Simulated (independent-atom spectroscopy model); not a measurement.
# Ba2CuHgO4: what X-rays and electrons would show

What would one expect for Ba2CuHgO4? Wanted: its fluorescence spectrum, its X-ray refractive index, its electron mean free paths and its thin-foil X-ray spectrum.

The numbers are computed with independent-atom spectroscopy model (version 2): independent atoms, textbook formulas over atomic cross sections; no chemical shifts or fine structure; level and line energies, yields and scattering factors come from tables.

### Step 1. Composition and density

- formula: Ba2CuHgO4
- density: 6.583 g/cm³ (from a DFT-relaxed cell)
- molar mass: 602.79 g/mol
- atoms per volume: 52.6 per nm³

```csv
element,atoms (%),mass (%)
Ba,25.0,45.6
Cu,12.5,10.5
Hg,12.5,33.3
O,50.0,10.6
```

### Step 2. XRF spectrum

Model: primary fluorescence of a thick sample under monochromatic X-rays (Sherman equation, cascade cross sections of xraylib); no secondary enhancement or detector response; lines over 1 keV and 0.3 percent, close pairs merged; depth is the 1/e depth of the way in and out.

Given to the script:

```json
{
  "elements": ["Ba", "Cu", "Hg", "O"],
  "counts": [2, 1, 1, 4],
  "density": 6.583,
  "photon_energy": 17.479,
  "incidence_angle": 60,
  "take_off_angle": 40
}
```

Units: density in g/cm³, photon_energy in keV, incidence_angle in degrees, take_off_angle in degrees.

Values from the result record (blanks as "-"):

```text
{
  "status": "converged",
  "line_element": ["Hg", "Hg", "Ba", "Ba", "Ba", "Ba", "Ba", "Ba", "Cu", "Hg", "Cu", "Hg", "Hg", "Hg", "Hg", "Hg", "Hg", "Hg", "Hg", "Hg", "Hg", "Hg"],
  "line_name": ["Ma1+2", "Mb", "La1+2", "Lb1", "Lb3+4", "Lb2+15", "Lg1", "Lg2+3", "Ka1+2", "Ll", "Kb1+3", "La2", "La1", "Ln", "Lb6", "Lb4", "Lb1", "Lb2+15", "Lb3", "Lg1", "Lg2", "Lg3"],
  "line_energy [keV]": [2.1947, 2.2809, 4.4647, 4.8275, 4.8974, 5.1568, 5.5311, 5.8044, 8.0411, 8.7223, 8.9053, 9.899, 9.989, 10.647, 11.481, 11.561, 11.824, 11.923, 11.992, 13.83, 14.158, 14.262],
  "line_intensity [% of strongest]": [2.15, 1.3786, 5.5735, 3.8953, 2.3478, 1.2131, 0.57087, 0.44615, 30.619, 4.8341, 5.0791, 11.155, 100.0, 1.9193, 1.8166, 7.2765, 85.854, 29.189, 8.7956, 18.03, 2.1118, 2.3462],
  "line_depth [um]": [0.67499, 0.73819, 1.8505, 2.2041, 2.2752, 2.5501, 1.9982, 1.8882, 3.5732, 4.2432, 4.4284, 4.9058, 4.9934, 5.6517, 6.501, 6.5828, 6.8519, 6.953, 7.0241, 7.212, 7.5104, 6.8082]
}
```

Spectrum (XRF); heights are relative areas.

```
 Hg Mα1+2 2.195      2.15 #
    Hg Mβ 2.281      1.38 
 Ba Lα1+2 4.465      5.57 ##
   Ba Lβ1 4.827      3.90 #
 Ba Lβ3+4 4.897      2.35 #
Ba Lβ2+15 5.157      1.21 
   Ba Lγ1 5.531     0.571 
 Ba Lγ2+3 5.804     0.446 
 Cu Kα1+2 8.041      30.6 ##########
    Hg Lℓ 8.722      4.83 ##
 Cu Kβ1+3 8.905      5.08 ##
   Hg Lα2 9.899      11.2 ####
   Hg Lα1 9.989       100 ################################
    Hg Lη 10.65      1.92 #
   Hg Lβ6 11.48      1.82 #
   Hg Lβ4 11.56      7.28 ##
   Hg Lβ1 11.82      85.9 ###########################
Hg Lβ2+15 11.92      29.2 #########
   Hg Lβ3 11.99      8.80 ###
   Hg Lγ1 13.83      18.0 ######
   Hg Lγ2 14.16      2.11 #
   Hg Lγ3 14.26      2.35 #
```
(% of the strongest)

### Step 3. X-ray refractive index

Model: refractive index n = 1 - delta + i beta from Henke atomic scattering factors, independent atoms (rough under about 100 eV); 1/e length of the intensity, critical angle sqrt(2 delta) where beta is under 0.3 delta.

Given to the script:

```json
{
  "elements": ["Ba", "Cu", "Hg", "O"],
  "counts": [2, 1, 1, 4],
  "density": 6.583,
  "photon_energy": [166.0, 844.0, 1253.6, 1486.7, 1890.0, 3190.0, 6930.3, 17479.3]
}
```

Units: density in g/cm³, photon_energy in eV.

Values from the result record (blanks as "-"):

```text
{
  "status": "converged",
  "delta": [0.019062, 0.00083005, 0.00055278, 0.00042235, 0.00026987, 0.00010201, 2.2927e-05, 3.7217e-06],
  "beta": [0.0047586, 0.00065716, 0.00025939, 0.00015528, 7.1122e-05, 2.2078e-05, 3.2043e-06, 2.2846e-07],
  "attenuation_length [um]": [0.1249, 0.17789, 0.30342, 0.42738, 0.73399, 1.4009, 4.443, 24.707],
  "critical_angle [deg]": [11.187, "-", "-", "-", 1.3311, 0.81838, 0.38798, 0.15632],
  "electron_density [1/A^3]": 1.6637
}
```

As a table, with the wavelength and the ratio β/δ:

```csv
energy (eV),λ (nm),δ,β,β/δ,1/e length (μm)
166.00,7.469,0.0191,0.00476,0.25,0.125
844.00,1.469,8.30e-04,6.57e-04,0.79,0.178
1253.6,0.9890,5.53e-04,2.59e-04,0.47,0.303
1486.7,0.8340,4.22e-04,1.55e-04,0.37,0.427
1890.0,0.6560,2.70e-04,7.11e-05,0.26,0.734
3190.0,0.3887,1.02e-04,2.21e-05,0.22,1.40
6930.3,0.1789,2.29e-05,3.20e-06,0.14,4.44
17479,0.07093,3.72e-06,2.28e-07,0.061,24.7
```

### Step 4. Inelastic and elastic paths

Model: electron mean free paths: inelastic by TPP-2M with the stated gap parameter, elastic and transport from Dirac partial-wave cross sections of free atoms, attenuation length as the inelastic path times 1 - 0.738 albedo.

Given to the script:

```json
{
  "elements": ["Ba", "Cu", "Hg", "O"],
  "counts": [2, 1, 1, 4],
  "density": 6.583,
  "electron_energy": [100.0, 188.0, 300.0, 624.0, 1000.0, 2000.0, 5000.0, 8000.0],
  "valence_electrons": 51,
  "tpp_gap_parameter": 0.0
}
```

Units: density in g/cm³, electron_energy in eV, tpp_gap_parameter in eV.

Values from the result record (blanks as "-"):

```text
{
  "status": "converged",
  "inelastic [nm]": [0.48962, 0.62369, 0.81011, 1.3207, 1.8671, 3.1949, 6.7272, 9.9642],
  "elastic [nm]": [0.32213, 0.43521, 0.55332, 0.82215, 1.0651, 1.5788, 2.744, 3.7096],
  "transport [nm]": [1.0346, 1.5689, 2.0987, 3.7645, 6.0036, 13.565, 46.464, 92.149],
  "albedo": [0.32124, 0.28446, 0.2785, 0.25971, 0.23723, 0.19063, 0.12647, 0.09758],
  "attenuation_length [nm]": [0.37355, 0.49276, 0.64361, 1.0675, 1.5402, 2.7454, 6.0993, 9.2467],
  "plasmon_energy [eV]": 21.492
}
```

```csv
energy (eV),inelastic (nm),elastic (nm),transport (nm),3 × attenuation length (nm)
100.0,0.490,0.322,1.03,1.12
188.0,0.624,0.435,1.57,1.48
300.0,0.810,0.553,2.10,1.93
624.0,1.32,0.822,3.76,3.20
1000,1.87,1.07,6.00,4.62
2000,3.19,1.58,13.6,8.24
5000,6.73,2.74,46.5,18.3
8000,9.96,3.71,92.1,27.7
```

### Step 5. EDX spectrum in the electron microscope

Model: thin-foil X-ray emission: photons = atoms x relativistic binary-encounter-Bethe cross section (averaged denominator) with Coster-Kronig feeding x tabulated yield and branching; no absorption or detector response; main K, L (from Ca) and M (from Gd) lines over 0.5 percent, close pairs merged.

Given to the script:

```json
{
  "elements": ["Ba", "Cu", "Hg", "O"],
  "counts": [2, 1, 1, 4],
  "density": 6.583,
  "beam_energy": 200.0,
  "range_end": 10
}
```

Units: density in g/cm³, beam_energy in keV, range_end in keV.

Values from the result record (blanks as "-"):

```text
{
  "status": "converged",
  "line_element": ["O", "Cu", "Cu", "Cu", "Cu", "Cu", "Hg", "Hg", "Ba", "Ba", "Ba", "Ba", "Ba", "Ba", "Ba", "Ba", "Ba", "Cu", "Hg", "Cu", "Hg", "Hg"],
  "line_name": ["Ka1+2", "Ll", "Ln", "La1+2", "Lb1", "Lb3+4", "Ma1+2", "Mb", "Ll", "Ln", "La1+2", "Lb1", "Lb3+4", "Lb6", "Lb2+15", "Lg1", "Lg2+3", "Ka1+2", "Ll", "Kb1+3", "La2", "La1"],
  "line_energy [keV]": [0.5249, 0.8113, 0.8312, 0.9295, 0.9494, 1.0225, 2.1947, 2.2809, 3.9542, 4.3308, 4.4647, 4.8275, 4.8974, 4.994, 5.1568, 5.5311, 5.8044, 8.0411, 8.7223, 8.9053, 9.899, 9.989],
  "line_intensity [% of strongest]": [100.0, 3.0191, 0.71016, 48.535, 12.473, 2.4514, 76.952, 41.024, 3.473, 1.1138, 89.981, 40.095, 15.809, 0.77968, 14.211, 6.4813, 3.6198, 46.349, 2.535, 6.2038, 5.0596, 44.562]
}
```

Spectrum (EDX); heights are relative areas.

```
 O Kα1+2 0.5249       100 ################################
   Cu Lℓ 0.8113      3.02 #
   Cu Lη 0.8312     0.710 
Cu Lα1+2 0.9295      48.5 ################
  Cu Lβ1 0.9494      12.5 ####
 Cu Lβ3+4 1.022      2.45 #
 Hg Mα1+2 2.195      77.0 #########################
    Hg Mβ 2.281      41.0 #############
    Ba Lℓ 3.954      3.47 #
    Ba Lη 4.331      1.11 
 Ba Lα1+2 4.465      90.0 #############################
   Ba Lβ1 4.827      40.1 #############
 Ba Lβ3+4 4.897      15.8 #####
   Ba Lβ6 4.994     0.780 
Ba Lβ2+15 5.157      14.2 #####
   Ba Lγ1 5.531      6.48 ##
 Ba Lγ2+3 5.804      3.62 #
 Cu Kα1+2 8.041      46.3 ###############
    Hg Lℓ 8.722      2.54 #
 Cu Kβ1+3 8.905      6.20 ##
   Hg Lα2 9.899      5.06 ##
   Hg Lα1 9.989      44.6 ##############
```
(% of the strongest)

### Step 6. What came out

| quantity | value |
| --- | --- |
| strongest fluorescence line | Hg Lα1, 9.989 keV |
| depth of that line | 4.99 μm |
| δ, β at 17479 eV | 3.72e-06, 2.28e-07 |
| 1/e length at 17479 eV | 24.7 μm |
| critical angle there | 0.156° |
| inelastic path at 1000 eV | 1.87 nm |
| attenuation length there | 1.54 nm |
| free-electron plasmon energy | 21.5 eV |
| strongest thin-foil line | O Kα1+2, 0.5249 keV |

In the fluorescence the strongest is Hg Lα1 at 9.989 keV; Hg gives 85 % of the summed signal with 12 % of the atoms. Hg Lβ1 follows closely at 86 %. O shows nothing within the model's range and threshold. From 166.0 to 17479 eV the 1/e length grows by a factor of 200. At 1000 eV, 95 % of a signal at normal exit comes from the top 4.6 nm (three attenuation lengths). Above that the inelastic path grows about as energy to the power 0.81. With the gap parameter at zero the paths are too short if the compound is an insulator. The strongest feature of the thin-foil spectrum is O Kα1+2 at 0.5249 keV. With 25 % of the atoms, Ba carries 31 % of the listed signal. Ba Lα1+2 follows closely at 90 %. These are estimates from free-atom data; close to edges a real sample differs.
